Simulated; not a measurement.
# Pt: a two-dimensional strain map, part 2 of 3

This session takes Pt and sets out to map the energy over biaxial and axial strain.

DFT r2SCAN, scalar-relativistic, plane waves, PAW. Earlier steps stand in the parts before.

## (11) p = 0.050, q = 0.050

The COD entry's cell or inner coordinates are ideal or old and differ from later refinements, so a difference from it is no clean test against experiment.

Input file input.yaml:

```yaml
crystal:
  lattice:
    - [0.0, 2.055795, 2.055795]
    - [2.055795, 0.0, 2.055795]
    - [2.055795, 2.055795, 0.0]
  atoms:
    - { symbol: Pt, position: [0.0, 0.0, 0.0] }
basis:
  ecutwfc: 500
kpoints:
  mp_grid: { grid: [20, 20, 20] }
hamiltonian:
  xc: r2scan
scf:
  occupations: { method: gaussian, width: 0.15 }
output:
  forces: true
  stress: true
  eigenvalues: true
```

Launch:

```bash
dft run input.yaml --threads 1 --pin off --max-ram 2560MiB --backend cpu --events-out ev --progress --plain --runs-dir out
```

Log (excerpt; [...] marks lines left out):

```text
Warning: RAYON_NUM_THREADS=1 ignored (pool sized by the plan → 1); use --threads N
[...]
Pseudopotentials: kind: paw
Pseudopotential: Pt, paw, valence charge 18, recommended cutoff 500 eV (meta_gga), Pt.paw
Functional definition: r2SCAN
[...]
Crystal: 1 atoms, lattice volume = 17.377 Å³
Basis set: ecut = 500 eV, 459 PW (Γ), exchange–correlation on 96×96×96 points (64 copies of the dense FFT grid, shifted against one another)
[...]
--- Forces (eV/Å), atoms counted from 1 ---
  atom   1  Pt    -0.00000000     0.00000000     0.00000000
[...]
--- Stress (GPa, compression-positive) ---
      -24.263969       0.000000       0.000000
       -0.000000     -24.263969       0.000000
       -0.000000       0.000000     -24.263969
  P = ⅓ Tr σ = -24.2640 GPa (-242.640 kbar)
--- Band table (eV; the first three rows and the last of 256) ---
  k-point 0: bands = ["-80.9922", "-34.4474", "-34.4474", "-34.4474", "10.1221", "15.9400", "15.9400", "15.9400", "17.6378", "17.6378", "34.6803", "39.0281", "39.0281"]
[...]
```

Wall time 13 s (1 thread of Intel Xeon at 2.50GHz (Skylake/Cascade Lake), shared host); peak memory 0.43 GiB.

## (12) At p = -0.050, q = -0.025

input.yaml: that of step 11 with these lines changed.

```diff
@@ -2,5 +2,5 @@
   lattice:
-    - [0.0, 2.055795, 2.055795]
-    - [2.055795, 0.0, 2.055795]
-    - [2.055795, 2.055795, 0.0]
+    - [0.0, 1.860005, 1.9089525]
+    - [1.860005, 0.0, 1.9089525]
+    - [1.860005, 1.860005, 0.0]
   atoms:
```

Launch:

```bash
dft run input.yaml --threads 1 --pin off --max-ram 2560MiB --backend cpu --events-out ev --progress --plain --runs-dir out
```

Log (excerpt; [...] marks lines left out):

```text
[...]
SCF converged after 6 iterations
Free energy (F): -12536.465020 eV
[...]
E sigma→0 (E₀):  -12536.457682 eV
Entropy (-TS):   -0.014675 eV (-14.675 meV/atom)
Fermi energy:    27.552342 eV
[...]
--- Forces (eV/Å), atoms counted from 1 ---
  atom   1  Pt     0.00000000     0.00000000     0.00000000
[...]
--- Stress (GPa, compression-positive) ---
       60.743285       0.000000       0.000000
        0.000000      60.743285       0.000000
        0.000000       0.000000      55.859554
  P = ⅓ Tr σ = 59.1154 GPa (591.154 kbar)
--- Band table (eV; the first three rows and the last of 641) ---
  k-point 0: bands = ["-73.5697", "-26.8374", "-26.8271", "-26.8271", "15.4620", "22.4437", "22.8176", "22.8176", "25.1592", "25.6170", "42.4142", "47.7860", "48.6296"]
[...]
```

It took 24 s on 1 thread of Intel Xeon at 2.50GHz (Skylake/Cascade Lake), shared host; peak memory 0.46 GiB.

## (13) Point p = -0.050, q = 0.025

input.yaml: that of step 12 with these lines changed.

```diff
@@ -2,4 +2,4 @@
   lattice:
-    - [0.0, 1.860005, 1.9089525]
-    - [1.860005, 0.0, 1.9089525]
+    - [0.0, 1.860005, 2.0068475]
+    - [1.860005, 0.0, 2.0068475]
     - [1.860005, 1.860005, 0.0]
```

Launch:

```bash
dft run input.yaml --threads 1 --pin off --max-ram 2560MiB --backend cpu --events-out ev --progress --plain --runs-dir out
```

Log (excerpt; [...] marks lines left out):

```text
[...]
SCF converged after 6 iterations
Free energy (F): -12536.635365 eV
[...]
E sigma→0 (E₀):  -12536.627166 eV
Entropy (-TS):   -0.016397 eV (-16.397 meV/atom)
Fermi energy:    25.787403 eV
[...]
--- Forces (eV/Å), atoms counted from 1 ---
  atom   1  Pt     0.00000000    -0.00000000    -0.00000000
[...]
--- Stress (GPa, compression-positive) ---
       39.384526       0.000000       0.000000
        0.000000      39.384526       0.000000
        0.000000       0.000000      26.375767
  P = ⅓ Tr σ = 35.0483 GPa (350.483 kbar)
--- Band table (eV; the first three rows and the last of 641) ---
  k-point 0: bands = ["-75.0736", "-28.3969", "-28.3745", "-28.3745", "14.3569", "20.6558", "21.7189", "21.7189", "23.1485", "24.4153", "40.9871", "45.0940", "47.2909"]
[...]
```

It took 29 s on 1 thread of Intel Xeon at 2.50GHz (Skylake/Cascade Lake), shared host; peak memory 0.47 GiB.

## (14) p = -0.025, q = -0.050

input.yaml: that of step 13 with these lines changed.

```diff
@@ -2,5 +2,5 @@
   lattice:
-    - [0.0, 1.860005, 2.0068475]
-    - [1.860005, 0.0, 2.0068475]
-    - [1.860005, 1.860005, 0.0]
+    - [0.0, 1.9089525, 1.860005]
+    - [1.9089525, 0.0, 1.860005]
+    - [1.9089525, 1.9089525, 0.0]
   atoms:
```

Launch:

```bash
dft run input.yaml --threads 1 --pin off --max-ram 2560MiB --backend cpu --events-out ev --progress --plain --runs-dir out
```

Log (excerpt; [...] marks lines left out):

```text
[...]
SCF converged after 6 iterations
Free energy (F): -12536.578618 eV
[...]
E sigma→0 (E₀):  -12536.571029 eV
Entropy (-TS):   -0.015178 eV (-15.178 meV/atom)
Fermi energy:    26.638780 eV
[...]
--- Forces (eV/Å), atoms counted from 1 ---
  atom   1  Pt    -0.00000000     0.00000000     0.00000000
[...]
--- Stress (GPa, compression-positive) ---
       44.312197       0.000000       0.000000
        0.000000      44.312197       0.000000
        0.000000       0.000000      47.640511
  P = ⅓ Tr σ = 45.4216 GPa (454.216 kbar)
--- Band table (eV; the first three rows and the last of 641) ---
  k-point 0: bands = ["-74.3641", "-27.6530", "-27.6530", "-27.6472", "14.8767", "21.8624", "21.8624", "22.2117", "24.3504", "24.7692", "41.6161", "47.1155", "47.1155"]
[...]
```

It took 26 s on 1 thread of Intel Xeon at 2.50GHz (Skylake/Cascade Lake), shared host; peak memory 0.46 GiB.

## (15) At p = -0.025, q = 0.000

input.yaml: that of step 14 with these lines changed.

```diff
@@ -2,4 +2,4 @@
   lattice:
-    - [0.0, 1.9089525, 1.860005]
-    - [1.9089525, 0.0, 1.860005]
+    - [0.0, 1.9089525, 1.9579]
+    - [1.9089525, 0.0, 1.9579]
     - [1.9089525, 1.9089525, 0.0]
```

Launch:

```bash
dft run input.yaml --threads 1 --pin off --max-ram 2560MiB --backend cpu --events-out ev --progress --plain --runs-dir out
```

Log (excerpt; [...] marks lines left out):

```text
Warning: RAYON_NUM_THREADS=1 ignored (pool sized by the plan → 1); use --threads N
[...]
[... 3 set-up lines as earlier in the session ...]
[...]
Crystal: 1 atoms, lattice volume = 14.270 Å³
Basis set: ecut = 500 eV, 339 PW (Γ), exchange–correlation on 80×80×80 points (64 copies of the dense FFT grid, shifted against one another)
[...]
--- Forces (eV/Å), atoms counted from 1 ---
  atom   1  Pt     0.00000000    -0.00000000    -0.00000000
[...]
--- Stress (GPa, compression-positive) ---
       23.992281       0.000000       0.000000
        0.000000      23.992281       0.000000
        0.000000       0.000000      20.522042
  P = ⅓ Tr σ = 22.8355 GPa (228.355 kbar)
--- Band table (eV; the first three rows and the last of 641) ---
  k-point 0: bands = ["-75.8751", "-29.2118", "-29.2053", "-29.2053", "13.7738", "20.3957", "20.7257", "20.7257", "22.7898", "23.1818", "40.0814", "45.0758", "45.7987"]
[...]
```

It took 27 s on 1 thread of Intel Xeon at 2.50GHz (Skylake/Cascade Lake), shared host; peak memory 0.46 GiB.

## (16) p = -0.025, q = 0.050

input.yaml: that of step 15 with these lines changed.

```diff
@@ -2,4 +2,4 @@
   lattice:
-    - [0.0, 1.9089525, 1.9579]
-    - [1.9089525, 0.0, 1.9579]
+    - [0.0, 1.9089525, 2.055795]
+    - [1.9089525, 0.0, 2.055795]
     - [1.9089525, 1.9089525, 0.0]
```

Launch:

```bash
dft run input.yaml --threads 1 --pin off --max-ram 2560MiB --backend cpu --events-out ev --progress --plain --runs-dir out
```

Log (excerpt; [...] marks lines left out):

```text
[...]
SCF converged after 6 iterations
Free energy (F): -12536.772303 eV
[...]
E sigma→0 (E₀):  -12536.763048 eV
Entropy (-TS):   -0.018509 eV (-18.509 meV/atom)
Fermi energy:    23.315100 eV
[...]
--- Forces (eV/Å), atoms counted from 1 ---
  atom   1  Pt     0.00000000     0.00000000     0.00000000
[...]
--- Stress (GPa, compression-positive) ---
        9.751149       0.000000       0.000000
        0.000000       9.751149       0.000000
        0.000000       0.000000       0.654329
  P = ⅓ Tr σ = 6.7189 GPa (67.189 kbar)
--- Band table (eV; the first three rows and the last of 641) ---
  k-point 0: bands = ["-77.2348", "-30.6126", "-30.5992", "-30.5992", "12.7916", "18.7791", "19.7165", "19.7165", "20.9911", "22.0776", "38.7620", "42.6363", "44.5143"]
[...]
```

It took 30 s on 1 thread of Intel Xeon at 2.50GHz (Skylake/Cascade Lake), shared host; peak memory 0.49 GiB.

## (17) Point p = 0.000, q = -0.025

input.yaml: that of step 16 with these lines changed.

```diff
@@ -2,5 +2,5 @@
   lattice:
-    - [0.0, 1.9089525, 2.055795]
-    - [1.9089525, 0.0, 2.055795]
-    - [1.9089525, 1.9089525, 0.0]
+    - [0.0, 1.9579, 1.9089525]
+    - [1.9579, 0.0, 1.9089525]
+    - [1.9579, 1.9579, 0.0]
   atoms:
```

Launch:

```bash
dft run input.yaml --threads 1 --pin off --max-ram 2560MiB --backend cpu --events-out ev --progress --plain --runs-dir out
```

Log (excerpt; [...] marks lines left out):

```text
[...]
SCF converged after 6 iterations
Free energy (F): -12536.769509 eV
[...]
E sigma→0 (E₀):  -12536.760819 eV
Entropy (-TS):   -0.017380 eV (-17.380 meV/atom)
Fermi energy:    24.082249 eV
[...]
--- Forces (eV/Å), atoms counted from 1 ---
  atom   1  Pt     0.00000000     0.00000000    -0.00000000
[...]
--- Stress (GPa, compression-positive) ---
       12.804579       0.000000      -0.000000
        0.000000      12.804579      -0.000000
       -0.000000      -0.000000      15.134190
  P = ⅓ Tr σ = 13.5811 GPa (135.811 kbar)
--- Band table (eV; the first three rows and the last of 641) ---
  k-point 0: bands = ["-76.5927", "-29.9460", "-29.9460", "-29.9432", "13.2542", "19.8634", "19.8634", "20.1718", "22.0574", "22.4167", "39.3452", "44.4357", "44.4357"]
[...]
```

It took 26 s on 1 thread of Intel Xeon at 2.50GHz (Skylake/Cascade Lake), shared host; peak memory 0.48 GiB.

## (18) p = 0.000, q = 0.025

input.yaml: that of step 17 with these lines changed.

```diff
@@ -2,4 +2,4 @@
   lattice:
-    - [0.0, 1.9579, 1.9089525]
-    - [1.9579, 0.0, 1.9089525]
+    - [0.0, 1.9579, 2.0068475]
+    - [1.9579, 0.0, 2.0068475]
     - [1.9579, 1.9579, 0.0]
@@ -19 +19,5 @@
   eigenvalues: true
+  write_density: true
+  write_potential: true
+  elf: true
+  volumetric_format: npy
```

Launch:

```bash
dft run input.yaml --threads 1 --pin off --max-ram 2560MiB --backend cpu --events-out ev --progress --plain --runs-dir out
```

Log (excerpt; [...] marks lines left out):

```text
[...]
SCF converged after 6 iterations
Free energy (F): -12536.795733 eV
[...]
E sigma→0 (E₀):  -12536.786201 eV
Entropy (-TS):   -0.019063 eV (-19.063 meV/atom)
Fermi energy:    22.519457 eV
[...]
--- Forces (eV/Å), atoms counted from 1 ---
  atom   1  Pt    -0.00000000    -0.00000000    -0.00000000
[...]
--- Stress (GPa, compression-positive) ---
       -0.682823       0.000000       0.000000
        0.000000      -0.682823      -0.000000
        0.000000      -0.000000      -3.071599
  P = ⅓ Tr σ = -1.4791 GPa (-14.791 kbar)
--- Band table (eV; the first three rows and the last of 641) ---
  k-point 0: bands = ["-77.9577", "-31.3472", "-31.3439", "-31.3439", "12.2735", "18.5318", "18.8232", "18.8232", "20.6450", "20.9812", "37.9286", "42.5590", "43.1715"]
[...]
```

Run time: 40 s. Hardware: 1 thread of Intel Xeon at 2.50GHz (Skylake/Cascade Lake), shared host; peak memory 0.49 GiB.

Axes a, b and c in the maps are those of this run's conventional cell (a, b, c = 2.769, 2.769, 4.014 Å).

Density in a lattice plane of the grid's cell (edges 2.77 and 4.01 Å, at 0.000 of the third edge), which holds Pt.

Values in e/Å³, 12 rows by 8 columns:
```
 9.67  7.09  2.63  0.60  0.33  0.60  2.63  7.09
 4.22  2.83  1.04  0.38  0.27  0.38  1.04  2.83
 0.90  0.68  0.41  0.28  0.24  0.28  0.41  0.68
 0.27  0.26  0.25  0.26  0.27  0.26  0.25  0.26
 0.15  0.17  0.23  0.30  0.33  0.30  0.23  0.17
 0.13  0.15  0.23  0.32  0.37  0.32  0.23  0.15
 0.15  0.17  0.23  0.30  0.33  0.30  0.23  0.17
 0.27  0.26  0.25  0.26  0.27  0.26  0.25  0.26
 0.90  0.68  0.41  0.28  0.24  0.28  0.41  0.68
 4.22  2.83  1.04  0.38  0.27  0.38  1.04  2.83
 9.67  7.09  2.63  0.60  0.33  0.60  2.63  7.09
11.87  9.34  3.75  0.76  0.38  0.76  3.75  9.34
```
Columns run along the first of these edges and rows up along the second, over one cell in 8 and 12 even steps from the bottom left corner. Atoms in the plane (fractional): Pt at (0.00, 0.00).

ELF in the same plane.

Ten even steps from '0' (0.11) to '9' (0.68):
```
9998743232347899
9997532222235799
9876422222224678
7654322222223456
4432222222222234
2222222222222222
1111222222222111
0001122222221100
0001122222221100
0000122333221000
0001122222221100
0001122222221100
1111222222222111
2222222222222222
4432222222222234
7654322222223456
9876422222224678
9997532222235799
9998743232347899
9999753232357999
```
Columns run along the first of these edges and rows up along the second, over one cell in 16 and 20 even steps from the bottom left corner. Atoms in the plane (fractional): Pt at (0.00, 0.00).

Both are smooth fields of the valence electrons: close to the nuclei they are not physical.

## (19) Point p = 0.025, q = -0.050

input.yaml: that of step 18 with these lines changed.

```diff
@@ -2,5 +2,5 @@
   lattice:
-    - [0.0, 1.9579, 2.0068475]
-    - [1.9579, 0.0, 2.0068475]
-    - [1.9579, 1.9579, 0.0]
+    - [0.0, 2.0068475, 1.860005]
+    - [2.0068475, 0.0, 1.860005]
+    - [2.0068475, 2.0068475, 0.0]
   atoms:
```

Launch:

```bash
dft run input.yaml --threads 1 --pin off --max-ram 2560MiB --backend cpu --events-out ev --progress --plain --runs-dir out
```

Log (excerpt; [...] marks lines left out):

```text
[...]
SCF converged after 6 iterations
Free energy (F): -12536.779493 eV
[...]
E sigma→0 (E₀):  -12536.770675 eV
Entropy (-TS):   -0.017636 eV (-17.636 meV/atom)
Fermi energy:    23.311594 eV
[...]
--- Forces (eV/Å), atoms counted from 1 ---
  atom   1  Pt     0.00000000     0.00000000    -0.00000000
[...]
--- Stress (GPa, compression-positive) ---
        4.940955       0.000000       0.000000
        0.000000       4.940955       0.000000
        0.000000       0.000000       9.543499
  P = ⅓ Tr σ = 6.4751 GPa (64.751 kbar)
--- Band table (eV; the first three rows and the last of 641) ---
  k-point 0: bands = ["-77.2345", "-30.6048", "-30.6031", "-30.6031", "12.7921", "19.1220", "19.1220", "19.9845", "21.0353", "22.0147", "38.7732", "43.1964", "43.1964"]
[...]
```

Run time: 37 s. Hardware: 1 thread of Intel Xeon at 2.50GHz (Skylake/Cascade Lake), shared host; peak memory 0.47 GiB.

Axes a, b and c in the maps are those of this run's conventional cell (a, b, c = 2.838, 2.838, 3.720 Å).

Density in a lattice plane of the grid's cell (edges 2.84 and 3.72 Å, at 0.000 of the third edge), which holds Pt.

Values in e/Å³, 12 rows by 10 columns:
```
 9.95  8.06  4.27  1.34  0.48  0.31  0.48  1.34  4.27  8.06
 5.15  3.89  1.85  0.68  0.35  0.27  0.35  0.68  1.85  3.89
 1.18  0.93  0.58  0.37  0.28  0.25  0.28  0.37  0.58  0.93
 0.36  0.34  0.30  0.27  0.27  0.27  0.27  0.27  0.30  0.34
 0.17  0.18  0.21  0.25  0.29  0.31  0.29  0.25  0.21  0.18
 0.14  0.15  0.19  0.25  0.31  0.33  0.31  0.25  0.19  0.15
 0.17  0.18  0.21  0.25  0.29  0.31  0.29  0.25  0.21  0.18
 0.36  0.34  0.30  0.27  0.27  0.27  0.27  0.27  0.30  0.34
 1.18  0.93  0.58  0.37  0.28  0.25  0.28  0.37  0.58  0.93
 5.15  3.89  1.85  0.68  0.35  0.27  0.35  0.68  1.85  3.89
 9.95  8.06  4.27  1.34  0.48  0.31  0.48  1.34  4.27  8.06
11.88 10.15  5.83  1.84  0.57  0.34  0.57  1.84  5.83 10.15
```
Columns run along the first of these edges and rows up along the second, over one cell in 10 and 12 even steps from the bottom left corner. Atoms in the plane (fractional): Pt at (0.00, 0.00).

ELF in the same plane.

Ten even steps from ' ' (0.11) to '@' (0.68):
```
@@@@@@@@%%**==--::::::--==**%%@@@@@@
@@@@@@%%**==--::::::::::--==**%%@@@@
@@@@%%**++--::::::::::::::--++**%%@@
%%##**++--::::::::::::::::::--++**##
++++==--::::::::::::::::::::::--==++
----::::::::::::::::::::::::::::::--
..........::::::::::::::::::........
    ........::::::::::::::........  
        ......::::::::::......      
        ......::::::::::......      
        ......::::::::::......      
    ........::::::::::::::........  
..........::::::::::::::::::........
----::::::::::::::::::::::::::::::--
++++==--::::::::::::::::::::::--==++
%%##**++--::::::::::::::::::--++**##
@@@@%%**++--::::::::::::::--++**%%@@
@@@@@@%%**==--::::::::::--==**%%@@@@
@@@@@@@@%%**==--::::::--==**%%@@@@@@
@@@@@@@@%%**==--::::::--==**%%@@@@@@
```
Columns run along the first of these edges and rows up along the second, over one cell in 18 and 20 even steps from the bottom left corner. Atoms in the plane (fractional): Pt at (0.00, 0.00).

Both are smooth fields of the valence electrons: close to the nuclei they are not physical.

[end of part 2 of 3]
